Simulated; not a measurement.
# MgO (P6_3mc): scan of the energy under strain

What does a strain cost in MgO (P6_3mc)? A script is to give a scan of the energy under strain; the system is MgO (P6_3mc).

Program: the Python package of the program. Level of theory: DFT r2SCAN, plane waves, PAW. These are calculated values, not measurements.

### Step 1. The structure

Symmetry: P6_3mc, No. 186, hexagonal system. Conventional cell: a = 3.308 Å, b = 3.308 Å, c = 4.983 Å, α = 90.00°, β = 90.00°, γ = 120.00°. Around Mg (site symmetry 3m) lie 4 O at 1.97 to 1.99 Å. O (site symmetry 3m) is surrounded by 4 Mg at 1.97 to 1.99 Å.

The script holds or builds the structure itself.

### Step 2. The code

strain.py

```python
# -*- coding: utf-8 -*-
"""Energy of MgO under tetragonal strain, ions carried with the cell."""

import dft as az
import numpy as np

vectors0 = np.array([
    [3.30779, 0.0, 0.0],
    [-1.65389, 2.86463, 0.0],
    [0.0, 0.0, 4.98288],
])
sites = [
    ("Mg", (1 / 3, 2 / 3, 0.00216)),
    ("Mg", (2 / 3, 1 / 3, 0.50216)),
    ("O", (1 / 3, 2 / 3, 0.40244)),
    ("O", (2 / 3, 1 / 3, 0.90244)),
]


def build(cell):
    crystal = az.Crystal(lattice=az.Lattice.of(cell))
    for symbol, position in sites:
        crystal = crystal.atom(symbol, position)
    return crystal

# clamped ions: the fractional positions stay as typed
values = np.linspace(-0.01, 0.01, 5)
energies = []
for d in values:
    strain = np.diag([d, d, (1 + d) ** -2 - 1])
    cell = vectors0 @ (np.eye(3) + strain)
    calculation = (
        build(cell).calculation()
        .pseudopotentials("paw")
        .functional("r2scan")
        .occupations("fermi_dirac", width=0.02)
        .basis(520)
        .kpoints(12, 12, 4)
    )
    rep = calculation.run(threads=1).report
    energies.append(rep["free_energy_ev"] / len(sites))
    print(f"d = {d:+.4f}  F = {energies[-1]:.5f} eV/atom")
energies = np.array(energies)

for value, e in zip(values, energies):
    print(f"strain {value:7.3f}   E - Emin = {1000 * (e - energies.min()):9.3f} meV/atom")
curvature = 2 * np.polyfit(values, energies, 3)[1]
volume = abs(np.linalg.det(vectors0)) / len(sites)
print(f"d2E/dd2 over the volume: {curvature / volume * 160.21766:.1f} GPa")
```

### Step 3. The run

Started as:

```
$ python strain.py
```

The log of the run:

```text
DeckWarning: crystal.lattice misses the space group found at crystal.symmetry.tolerance 1.0e-5 in a digit that the deck types, which is why this is a warning: making the lattice exact moves one of its numbers by a whole unit of that number's last typed decimal, or more. The operation that it misses by the most changes a squared length by the fraction 3.49e-6. The run uses the lattice that is a stretch of the typed one, with no rotation, onto the one that keeps every operation to a double's rounding (on a very oblique basis the stretch itself rounds by more); the deck's lattice vector that moved farthest moved by 2.86e-6 Å. To run the lattice as typed, set crystal.symmetry.tolerance under [...]
d = -0.0100  F = -1249.04964 eV/atom
d = -0.0050  F = -1249.05262 eV/atom
d = +0.0000  F = -1249.05346 eV/atom
DeckWarning: crystal.lattice, of which some number shows no typed digit to judge by, misses the space group found at crystal.symmetry.tolerance 1.0e-5 by more than rounding, which is why this is a warning: the operation that it misses by the most changes a squared length by the fraction 3.49e-6, and from 1e-6 on that is taken for a strain and not for rounding. The run uses the lattice that is a stretch of the typed one, with no rotation, onto the one that keeps every operation to a double's rounding (on a very oblique basis the stretch itself rounds by more); the deck's lattice vector that moved farthest moved by 2.90e-6 Å. To run the lattice as typed, set crystal.symmetry.tolerance under [...]
d = +0.0050  F = -1249.05214 eV/atom
d = +0.0100  F = -1249.04867 eV/atom
strain  -0.010   E - Emin =     3.813 meV/atom
strain  -0.005   E - Emin =     0.835 meV/atom
strain   0.000   E - Emin =     0.000 meV/atom
strain   0.005   E - Emin =     1.314 meV/atom
strain   0.010   E - Emin =     4.787 meV/atom
d2E/dd2 over the volume: 1167.4 GPa
```

(Warnings from the package without file and line, shortened, repeats left out.)

Wall time 47 s (1 thread of Arm Neoverse V2, shared host); peak memory 0.49 GiB.

### Step 4. Run by run

From the records of these 5 runs:

```
run  strain  energy from run 3 (meV/atom)  SCF cycles  CPU time (s)
  1  -0.010                          3.81           7           9.3
  2  -0.005                          0.83           6           8.8
  3   0.000                          0.00           7           9.2
  4   0.005                          1.31           7           9.1
  5   0.010                          4.79           7           9.2
```

### Step 5. What came out

```
                  quantity          value
curvature under the strain     1167.4 GPa
             runs compared              5
           range of energy  4.79 meV/atom
      lowest point, strain          0.000
```

Against the unstrained cell the energy per atom changes by +3.81 meV at one end of the scan and +4.79 meV at the other, and its second derivative over the volume is 1167.4 GPa. The curvature belongs to this strain pattern and to the cell's stress; it equals a single elastic constant only for simple patterns. This cell is a computed structure, which may not be the phase found in nature. The ions keep their fractional positions (clamped ions).
